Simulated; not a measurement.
# GeN2 (singlet): PBE, r2SCAN, PBE0, B3LYP, wB97M-V, B2PLYP, RPA-PBE over vertical spin and charge gaps, cc-pVTZ

How well do these functionals follow the top wave-function level for GeN2 (singlet) over vertical spin and charge gaps?

The runs use an electronic-structure code, Gaussian basis; cc-pVTZ, all electrons in the functionals, frozen cores in the correlation of double hybrids and RPA.

Plan: PBE, r2SCAN, PBE0, B3LYP, wB97M-V, B2PLYP, RPA-PBE, at charge 0, singlet; charge 1, doublet.

3 further runs of the same task are left out: 3 set aside as unsound or not needed.

### Step 1. The system

The geometry is a PBE0/def2-TZVP stationary point (not a proven minimum). No spin-orbit coupling is included. The filled d shell of Ge may be among the frozen orbitals whatever the setting's name suggests; the logs give the count.

3 atoms, charge 0, spin multiplicity 1.

Atoms are counted from 1 here; the program's logs count them from 0.

Bond lengths: Ge1–N2 1.930 Å, N2–N3 1.122 Å. Angles: Ge1–N2–N3 180.0°.

As a file:

```mol
GeN2
  3D, bonds by distance, orders not assigned

  3  2  0  0  0  0  0  0  0  0999 V2000
    0.0000    0.0000    1.6607 Ge  0  0
    0.0000    0.0000   -0.2692 N   0  0
    0.0000    0.0000   -1.3915 N   0  0
  1  2  8  0
  2  3  8  0
M  END
```

No dispersion term is added; wB97M-V holds VV10 nonlocal correlation. B3LYP takes the VWN-RPA correlation.

The geometry shown and the zero of energy belong to the point charge 0, singlet. The yardstick, UCCSD(T), and other wave-function levels (R restricted, U unrestricted, valence and pair active spaces) come from earlier runs.

### Step 2. PBE, charge 0, singlet

The input, in.yaml:

```yaml
crystal:
  periodic: [false, false, false]
  atoms:
    - {symbol: Ge, position_ang: [0.000000, 0.000000, 1.660700]}
    - {symbol: N, position_ang: [0.000000, 0.000000, -0.269200]}
    - {symbol: N, position_ang: [0.000000, 0.000000, -1.391500]}
basis:
  gaussian: {orbitals: cc-pVTZ}
magnetization: {spin_polarized: true, initial_magnetization: 0}
hamiltonian: {xc: {name: PBE}}
output: {orbitals: {seedname: orbitals}}
```

Command:

```
> dft run in.yaml --threads 1 --pin off --events-out ev --progress --plain --max-ram 4096MiB --backend cpu
```

Log:

```text
Functional definition: PBE
  name "PBE"
  cite "Perdew, Burke & Ernzerhof, Phys. Rev. Lett. 77, 3865 (1996) doi:10.1103/PhysRevLett.77.3865"
  parent pbe
  parameter kappa = 0.804
  parameter beta = 0.06672455060314922
  exchange = pbe_x(kappa = kappa, mu = beta*pi^2/3)
  correlation = pbe_c(beta = beta)
707 factors; their error is unknown
mean field evaluation 1: about -59472.8789 eV, gradient 5.1e1 eV
mean field evaluation 2: about -59274.3255 eV, gradient 1.6e2 eV
mean field evaluation 4: about -59479.4927 eV, gradient 4.1e1 eV
mean field evaluation 8: about -59486.3048 eV, gradient 3.8e0 eV
mean field evaluation 16: about -59486.3817 eV, gradient 5.5e-4 eV
mean field evaluation 32: about -59480.5028 eV, gradient 3.6e1 eV
mean field evaluation 64: about -59482.9493 eV, gradient 1.2e1 eV
mean field evaluation 96: about -59486.3817 eV, gradient 5.8e-4 eV
mean field -59487.02119200 eV, -2186.1077070549 hartree, gradient 2.3e-5 eV, S^2 1.005737; 8 other end points of the search recorded, 0 dependent functions left out
reference -59487.02121856 eV, -2186.1077080310 hartree; 23, 23 occupied and 80, 80 virtual orbitals, 707 factors
Total energy: -59487.02121856 eV, -2186.1077080310 hartree
```

It took 12 s on 1 thread of AMD EPYC 7R13, shared host.

From the report: ⟨S²⟩ of the determinant 1.006 (pure singlet: 0.00). The determinant is far from a pure spin state, so its energy mixes those of several spin states (harmless only where they are near-degenerate, as at dissociation).

### Step 3. PBE, charge 1, doublet

Changes to in.yaml since step 2:

```diff
@@ -8,3 +8,4 @@
   gaussian: {orbitals: cc-pVTZ}
-magnetization: {spin_polarized: true, initial_magnetization: 0}
+total_charge: 1
+magnetization: {spin_polarized: true, initial_magnetization: 1}
 hamiltonian: {xc: {name: PBE}}
```

Command:

```
> dft run in.yaml --threads 2 --pin off --events-out ev --progress --plain --max-ram 24576MiB --backend cuda --devices 0, --max-vram 18GiB
```

Log:

```text
Functional definition: PBE
  name "PBE"
  cite "Perdew, Burke & Ernzerhof, Phys. Rev. Lett. 77, 3865 (1996) doi:10.1103/PhysRevLett.77.3865"
  parent pbe
  parameter kappa = 0.804
  parameter beta = 0.06672455060314922
  exchange = pbe_x(kappa = kappa, mu = beta*pi^2/3)
  correlation = pbe_c(beta = beta)
707 factors; their error is unknown
mean field evaluation 1: about -59460.4262 eV, gradient 6.0e1 eV
mean field evaluation 2: about -59238.7565 eV, gradient 1.7e2 eV
mean field evaluation 4: about -59466.7247 eV, gradient 5.4e1 eV
mean field evaluation 8: about -59479.2713 eV, gradient 2.0e-1 eV
mean field evaluation 16: about -59479.2604 eV, gradient 5.7e-5 eV
mean field -59479.26036626 eV, -2185.8225019692 hartree, gradient 1.1e-5 eV, S^2 0.753351; 1 other end points of the search recorded, 0 dependent functions left out
reference -59479.26039719 eV, -2185.8225031061 hartree; 23, 22 occupied and 80, 81 virtual orbitals, 707 factors
Total energy: -59479.26039719 eV, -2185.8225031061 hartree
```

Wall time 2.7 s (1 × H100 (card shared with other runs) with 2 threads of AMD EPYC 7R13, shared host); peak host memory 0.77 GiB.

From the report: ⟨S²⟩ of the determinant 0.753 (pure doublet: 0.75).

From charge 0, singlet: +748.8 kJ/mol.

### Step 4. r2SCAN, charge 0, singlet

Changes to in.yaml since step 3:

```diff
@@ -8,5 +8,3 @@
   gaussian: {orbitals: cc-pVTZ}
-total_charge: 1
-magnetization: {spin_polarized: true, initial_magnetization: 1}
-hamiltonian: {xc: {name: PBE}}
-output: {orbitals: {seedname: orbitals}}
+magnetization: {spin_polarized: true, initial_magnetization: 0}
+hamiltonian: {xc: {name: r2SCAN}}
```

Command:

```
> dft run in.yaml --threads 1 --pin off --events-out ev --progress --plain --max-ram 4096MiB --backend cpu
```

Log, shortened:

```text
Functional definition: r2SCAN
  name "r2SCAN"
  cite "Furness, Kaplan, Ning, Perdew & Sun, J. Phys. Chem. Lett. 11, 8208 (2020) doi:10.1021/acs.jpclett.0c02405"
  cite "Furness, Kaplan, Ning, Perdew & Sun, J. Phys. Chem. Lett. 11, 9248 (2020) doi:10.1021/acs.jpclett.0c03077"
  parent r2scan
[...]
707 factors; their error is unknown
[...]
mean field -59496.86774439 eV, -2186.4695611809 hartree, gradient 6.4e-5 eV, S^2 1.015199; 7 other end points of the search recorded, 0 dependent functions left out
reference -59496.86775466 eV, -2186.4695615584 hartree; 23, 23 occupied and 80, 80 virtual orbitals, 707 factors
Total energy: -59496.86775466 eV, -2186.4695615584 hartree
```

It took 20 s on 1 thread of AMD EPYC 7R13, shared host; peak memory 0.25 GiB.

From the report: ⟨S²⟩ of the determinant 1.015 (pure singlet: 0.00). The determinant is far from a pure spin state, so its energy mixes those of several spin states (harmless only where they are near-degenerate, as at dissociation).

### Step 5. r2SCAN, charge 1, doublet

Changes to in.yaml since step 4:

```diff
@@ -8,3 +8,5 @@
   gaussian: {orbitals: cc-pVTZ}
-magnetization: {spin_polarized: true, initial_magnetization: 0}
+total_charge: 1
+magnetization: {spin_polarized: true, initial_magnetization: 1}
 hamiltonian: {xc: {name: r2SCAN}}
+output: {forces: true}
```

Command:

```
> dft run in.yaml --threads 2 --pin off --events-out ev --progress --plain --max-ram 24576MiB --backend cuda --devices 0, --max-vram 18GiB
```

Log, shortened:

```text
Functional definition: r2SCAN
  name "r2SCAN"
  cite "Furness, Kaplan, Ning, Perdew & Sun, J. Phys. Chem. Lett. 11, 8208 (2020) doi:10.1021/acs.jpclett.0c02405"
  cite "Furness, Kaplan, Ning, Perdew & Sun, J. Phys. Chem. Lett. 11, 9248 (2020) doi:10.1021/acs.jpclett.0c03077"
  parent r2scan
[...]
707 factors; their error is unknown
[...]
mean field -59488.93907746 eV, -2186.1781880456 hartree, gradient 2.7e-5 eV, S^2 0.759425; 1 other end points of the search recorded, 0 dependent functions left out
[...]
reference -59488.93908870 eV, -2186.1781884586 hartree; 23, 22 occupied and 80, 81 virtual orbitals, 707 factors
Total energy: -59488.93908870 eV, -2186.1781884586 hartree
Atom 0 at     0.000000     0.000000     1.660700 Å, force    -0.000000     0.000000     1.120014 eV/Å
Atom 1 at     0.000000     0.000000    -0.269200 Å, force     0.000000    -0.000000    -2.514674 eV/Å
Atom 2 at     0.000000     0.000000    -1.391500 Å, force    -0.000000     0.000000     1.394660 eV/Å
Dipole moment:    -0.000000    -0.000000     0.120544 e Å
```

Wall time 2.5 s (1 × H100 (card shared with other runs) with 2 threads of AMD EPYC 7R13, shared host); peak host memory 0.79 GiB.

From the report: ⟨S²⟩ of the determinant 0.759 (pure doublet: 0.75).

From charge 0, singlet: +765.0 kJ/mol.

### Step 6. PBE0, charge 0, singlet

Changes to in.yaml since step 5:

```diff
@@ -8,5 +8,4 @@
   gaussian: {orbitals: cc-pVTZ}
-total_charge: 1
-magnetization: {spin_polarized: true, initial_magnetization: 1}
-hamiltonian: {xc: {name: r2SCAN}}
-output: {forces: true}
+magnetization: {spin_polarized: true, initial_magnetization: 0}
+hamiltonian: {xc: {name: PBE0}}
+output: {orbitals: {seedname: orbitals}}
```

Command:

```
> dft run in.yaml --threads 1 --pin off --events-out ev --progress --plain --max-ram 4096MiB --backend cpu
```

Log:

```text
Functional definition: PBE0
  name "PBE0"
  cite "Adamo & Barone, J. Chem. Phys. 110, 6158 (1999) doi:10.1063/1.478522"
  cite "Perdew, Burke & Ernzerhof, Phys. Rev. Lett. 77, 3865 (1996) doi:10.1103/PhysRevLett.77.3865"
  parent pbe
  parameter a = 0.25
  parameter kappa = 0.804
  parameter beta = 0.06672455060314922
  exchange = (1 - a)*pbe_x(kappa = kappa, mu = beta*pi^2/3) + a*exact_x
  correlation = pbe_c(beta = beta)
770 factors; their error is unknown
mean field evaluation 1: about -59478.8811 eV, gradient 3.9e1 eV
mean field evaluation 2: about -59402.4750 eV, gradient 1.1e2 eV
mean field evaluation 4: about -59486.7537 eV, gradient 9.0e0 eV
mean field evaluation 8: about -59487.1225 eV, gradient 3.9e-2 eV
mean field evaluation 16: about -59487.3335 eV, gradient 4.4e-5 eV
mean field evaluation 32: about -59487.7624 eV, gradient 1.0e0 eV
mean field -59488.02741445 eV, -2186.1446850479 hartree, gradient 5.8e-5 eV, S^2 1.012220; 3 other end points of the search recorded, 0 dependent functions left out
reference -59488.02743448 eV, -2186.1446857838 hartree; 23, 23 occupied and 80, 80 virtual orbitals, 770 factors
Total energy: -59488.02743448 eV, -2186.1446857838 hartree
```

It took 8 s on 1 thread of AMD EPYC 7R13, shared host; peak memory 0.28 GiB.

From the report: ⟨S²⟩ of the determinant 1.012 (pure singlet: 0.00). The determinant is far from a pure spin state, so its energy mixes those of several spin states (harmless only where they are near-degenerate, as at dissociation).

### Step 7. PBE0, charge 1, doublet

Changes to in.yaml since step 6:

```diff
@@ -8,4 +8,5 @@
   gaussian: {orbitals: cc-pVTZ}
-magnetization: {spin_polarized: true, initial_magnetization: 0}
+total_charge: 1
+magnetization: {spin_polarized: true, initial_magnetization: 1}
 hamiltonian: {xc: {name: PBE0}}
-output: {orbitals: {seedname: orbitals}}
+output: {forces: true, orbitals: {seedname: orbitals}}
```

Command:

```
> dft run in.yaml --threads 2 --pin off --events-out ev --progress --plain --max-ram 24576MiB --backend cuda --devices 0, --max-vram 18GiB
```

Log, shortened:

```text
Functional definition: PBE0
  name "PBE0"
  cite "Adamo & Barone, J. Chem. Phys. 110, 6158 (1999) doi:10.1063/1.478522"
  cite "Perdew, Burke & Ernzerhof, Phys. Rev. Lett. 77, 3865 (1996) doi:10.1103/PhysRevLett.77.3865"
  parent pbe
[...]
770 factors; their error is unknown
[...]
mean field -59480.31152186 eV, -2185.8611312250 hartree, gradient 4.1e-5 eV, S^2 0.758169; 0 other end points of the search recorded, 0 dependent functions left out
[...]
reference -59480.31154532 eV, -2185.8611320872 hartree; 23, 22 occupied and 80, 81 virtual orbitals, 770 factors
Total energy: -59480.31154532 eV, -2185.8611320872 hartree
Atom 0 at     0.000000     0.000000     1.660700 Å, force    -0.000000    -0.000000     1.390549 eV/Å
Atom 1 at     0.000000     0.000000    -0.269200 Å, force    -0.000000     0.000000    -3.793967 eV/Å
Atom 2 at     0.000000     0.000000    -1.391500 Å, force    -0.000000    -0.000000     2.403418 eV/Å
Dipole moment:    -0.000000    -0.000000     0.106988 e Å
```

It took 2.7 s on 1 × H100 (card shared with other runs) with 2 threads of AMD EPYC 7R13, shared host; peak host memory 0.79 GiB.

From the report: ⟨S²⟩ of the determinant 0.758 (pure doublet: 0.75).

From charge 0, singlet: +744.5 kJ/mol.

### Step 8. B3LYP, charge 0, singlet

The input, in.yaml:

```yaml
crystal:
  periodic: [false, false, false]
  atoms:
    - {symbol: Ge, position_ang: [0.000000, 0.000000, 1.660700]}
    - {symbol: N, position_ang: [0.000000, 0.000000, -0.269200]}
    - {symbol: N, position_ang: [0.000000, 0.000000, -1.391500]}
basis:
  gaussian: {orbitals: cc-pVTZ}
magnetization: {spin_polarized: true, initial_magnetization: 0}
hamiltonian: {xc: {name: B3LYP}}
```

Command:

```
> dft run in.yaml --threads 1 --pin off --events-out ev --progress --plain --max-ram 4096MiB --backend cpu
```

Log, shortened:

```text
Functional definition: B3LYP
  name "B3LYP"
  cite "Stephens, Devlin, Chabalowski & Frisch, J. Phys. Chem. 98, 11623 (1994) doi:10.1021/j100096a001"
  cite "Becke, Phys. Rev. A 38, 3098 (1988) doi:10.1103/PhysRevA.38.3098"
  cite "Lee, Yang & Parr, Phys. Rev. B 37, 785 (1988) doi:10.1103/PhysRevB.37.785"
  cite "Vosko, Wilk & Nusair, Can. J. Phys. 58, 1200 (1980) doi:10.1139/p80-159"
[...]
764 factors; their error is unknown
[...]
mean field -59499.92069536 eV, -2186.5817550595 hartree, gradient 1.5e-5 eV, S^2 1.008280; 7 other end points of the search recorded, 0 dependent functions left out
reference -59499.92086645 eV, -2186.5817613471 hartree; 23, 23 occupied and 80, 80 virtual orbitals, 764 factors
Total energy: -59499.92086645 eV, -2186.5817613471 hartree
```

It took 12 s on 1 thread of AMD EPYC 7R13, shared host; peak memory 0.27 GiB.

From the report: ⟨S²⟩ of the determinant 1.008 (pure singlet: 0.00). The determinant is far from a pure spin state, so its energy mixes those of several spin states (harmless only where they are near-degenerate, as at dissociation).

### Step 9. B3LYP, charge 1, doublet

Changes to in.yaml since step 8:

```diff
@@ -8,3 +8,4 @@
   gaussian: {orbitals: cc-pVTZ}
-magnetization: {spin_polarized: true, initial_magnetization: 0}
+total_charge: 1
+magnetization: {spin_polarized: true, initial_magnetization: 1}
 hamiltonian: {xc: {name: B3LYP}}
```

Command:

```
> dft run in.yaml --threads 2 --pin off --events-out ev --progress --plain --max-ram 24576MiB --backend cuda --devices 0, --max-vram 18GiB
```

Log, shortened:

```text
Functional definition: B3LYP
  name "B3LYP"
  cite "Stephens, Devlin, Chabalowski & Frisch, J. Phys. Chem. 98, 11623 (1994) doi:10.1021/j100096a001"
  cite "Becke, Phys. Rev. A 38, 3098 (1988) doi:10.1103/PhysRevA.38.3098"
  cite "Lee, Yang & Parr, Phys. Rev. B 37, 785 (1988) doi:10.1103/PhysRevB.37.785"
  cite "Vosko, Wilk & Nusair, Can. J. Phys. 58, 1200 (1980) doi:10.1139/p80-159"
[...]
764 factors; their error is unknown
[...]
mean field -59492.18114272 eV, -2186.2973317461 hartree, gradient 5.5e-5 eV, S^2 0.755845; 1 other end points of the search recorded, 0 dependent functions left out
reference -59492.18132428 eV, -2186.2973384184 hartree; 23, 22 occupied and 80, 81 virtual orbitals, 764 factors
Total energy: -59492.18132428 eV, -2186.2973384184 hartree
```

It took 2.4 s on 1 × H100 (card shared with other runs) with 2 threads of AMD EPYC 7R13, shared host; peak host memory 0.78 GiB.

From the report: ⟨S²⟩ of the determinant 0.756 (pure doublet: 0.75).

From charge 0, singlet: +746.8 kJ/mol.

### Step 10. wB97M-V, charge 0, singlet

Changes to in.yaml since step 9:

```diff
@@ -8,4 +8,4 @@
   gaussian: {orbitals: cc-pVTZ}
-total_charge: 1
-magnetization: {spin_polarized: true, initial_magnetization: 1}
-hamiltonian: {xc: {name: B3LYP}}
+magnetization: {spin_polarized: true, initial_magnetization: 0}
+hamiltonian: {xc: {name: wB97M-V}}
+output: {orbitals: {seedname: orbitals}}
```

Command:

```
> dft run in.yaml --threads 1 --pin off --events-out ev --progress --plain --max-ram 4096MiB --backend cpu
```

Log, shortened:

```text
Functional definition: wB97M-V
  name "wB97M-V"
  cite "Mardirossian & Head-Gordon, J. Chem. Phys. 144, 214110 (2016) doi:10.1063/1.4952647"
  cite "Becke, J. Chem. Phys. 107, 8554 (1997) doi:10.1063/1.475007"
  cite "Vydrov & Van Voorhis, J. Chem. Phys. 133, 244103 (2010) doi:10.1063/1.3521275"
  # Of w^i u^j: cxij and so on, Table III.
[...]
  gx(w, u) = 1 - cx + cx01*u + cx10*w
  gss(w, u) = css00 + css04*u^4 + css10*w + css20*w^2 + css43*w^4*u^3
  gos(w, u) = cos00 + cos10*w + (cos20 + cos21*u)*w^2 + (cos60 + cos61*u)*w^6
[...]
      + integral(e_c_pw_mod_opposite_spin*gos(b97_w_opposite, b97_u_opposite)) + vv10(b, c)
757 factors; their error is unknown
124 factors; integrals over basis functions are off by at most 1.2e-4 eV
[...]
mean field -59494.71154733 eV, -2186.3903224005 hartree, gradient 1.6e-5 eV, S^2 1.009268; 5 other end points of the search recorded, 0 dependent functions left out
reference -59494.71157709 eV, -2186.3903234941 hartree; 23, 23 occupied and 80, 80 virtual orbitals, 757 factors
Total energy: -59494.71157709 eV, -2186.3903234941 hartree
```

It took 32 s on 1 thread of AMD EPYC 7R13, shared host; peak memory 0.43 GiB.

From the report: ⟨S²⟩ of the determinant 1.009 (pure singlet: 0.00). The determinant is far from a pure spin state, so its energy mixes those of several spin states (harmless only where they are near-degenerate, as at dissociation).

### Step 11. wB97M-V, charge 1, doublet

Changes to in.yaml since step 10:

```diff
@@ -8,4 +8,5 @@
   gaussian: {orbitals: cc-pVTZ}
-magnetization: {spin_polarized: true, initial_magnetization: 0}
+total_charge: 1
+magnetization: {spin_polarized: true, initial_magnetization: 1}
 hamiltonian: {xc: {name: wB97M-V}}
-output: {orbitals: {seedname: orbitals}}
+output: {forces: true, orbitals: {seedname: orbitals}}
```

Command:

```
> dft run in.yaml --threads 2 --pin off --events-out ev --progress --plain --max-ram 24576MiB --backend cuda --devices 0, --max-vram 18GiB
```

Log, shortened:

```text
Functional definition: wB97M-V
  name "wB97M-V"
  cite "Mardirossian & Head-Gordon, J. Chem. Phys. 144, 214110 (2016) doi:10.1063/1.4952647"
  cite "Becke, J. Chem. Phys. 107, 8554 (1997) doi:10.1063/1.475007"
  cite "Vydrov & Van Voorhis, J. Chem. Phys. 133, 244103 (2010) doi:10.1063/1.3521275"
  # Of w^i u^j: cxij and so on, Table III.
[...]
  gx(w, u) = 1 - cx + cx01*u + cx10*w
  gss(w, u) = css00 + css04*u^4 + css10*w + css20*w^2 + css43*w^4*u^3
  gos(w, u) = cos00 + cos10*w + (cos20 + cos21*u)*w^2 + (cos60 + cos61*u)*w^6
[...]
      + integral(e_c_pw_mod_opposite_spin*gos(b97_w_opposite, b97_u_opposite)) + vv10(b, c)
757 factors; their error is unknown
124 factors; integrals over basis functions are off by at most 1.2e-4 eV
[...]
mean field -59487.26602713 eV, -2186.1167045800 hartree, gradient 1.3e-5 eV, S^2 0.756780; 0 other end points of the search recorded, 0 dependent functions left out
[...]
reference -59487.26605984 eV, -2186.1167057818 hartree; 23, 22 occupied and 80, 81 virtual orbitals, 757 factors
Total energy: -59487.26605984 eV, -2186.1167057818 hartree
Atom 0 at     0.000000     0.000000     1.660700 Å, force     0.000000    -0.000000     1.762682 eV/Å
Atom 1 at     0.000000     0.000000    -0.269200 Å, force    -0.000000     0.000000    -4.719979 eV/Å
Atom 2 at     0.000000     0.000000    -1.391500 Å, force     0.000000    -0.000000     2.957297 eV/Å
Dipole moment:    -0.000000    -0.000000     0.050859 e Å
```

Wall time 7 s (1 × H100 (card shared with other runs) with 2 threads of AMD EPYC 7R13, shared host); peak host memory 0.85 GiB.

From the report: ⟨S²⟩ of the determinant 0.757 (pure doublet: 0.75).

From charge 0, singlet: +718.4 kJ/mol.

### Step 12. B2PLYP, charge 0, singlet

The input, in.yaml:

```yaml
crystal:
  periodic: [false, false, false]
  atoms:
    - {symbol: Ge, position_ang: [0.000000, 0.000000, 1.660700]}
    - {symbol: N, position_ang: [0.000000, 0.000000, -0.269200]}
    - {symbol: N, position_ang: [0.000000, 0.000000, -1.391500]}
basis:
  gaussian: {orbitals: cc-pVTZ}
magnetization: {spin_polarized: true, initial_magnetization: 0}
hamiltonian: {xc: {name: B2PLYP}}
correlation: {electrons: outside_noble_gas}
```

Command:

```
> dft run in.yaml --threads 1 --pin off --events-out ev --progress --plain --max-ram 4096MiB --backend cpu
```

Log, shortened:

```text
Functional definition: B2PLYP
  name "B2PLYP"
  cite "Grimme, J. Chem. Phys. 124, 034108 (2006) doi:10.1063/1.2148954"
  cite "Becke, Phys. Rev. A 38, 3098 (1988) doi:10.1103/PhysRevA.38.3098"
  cite "Lee, Yang & Parr, Phys. Rev. B 37, 785 (1988) doi:10.1103/PhysRevB.37.785"
[...]
652 factors; integrals over basis functions are off by at most 1.1e-3 eV
[...]
mean field -59481.18355190 eV, -2185.8931777380 hartree, gradient 1.3e-6 eV, S^2 1.024024; 5 other end points of the search recorded, 0 dependent functions left out
16 core orbitals not correlated: weight in the atoms' cores, before any rotation towards them, 0.994 or more for the frozen orbitals, at most 0.004 for the correlated occupied ones
reference -59481.18366005 eV, -2185.8931817125 hartree; 7, 7 occupied and 80, 80 virtual orbitals, 652 factors
second order -15.52973328 eV of doubles, -0.00000000 eV of singles
Total energy: -59485.37668804 eV, -2186.0472726488 hartree
```

Run time: 11 s. Hardware: 1 thread of AMD EPYC 7R13, shared host; peak memory 0.25 GiB.

From the report: ⟨S²⟩ of the determinant 1.024 (pure singlet: 0.00). The determinant is far from a pure spin state, so its energy mixes those of several spin states (harmless only where they are near-degenerate, as at dissociation).

(Part 1 of 2 ends here.)
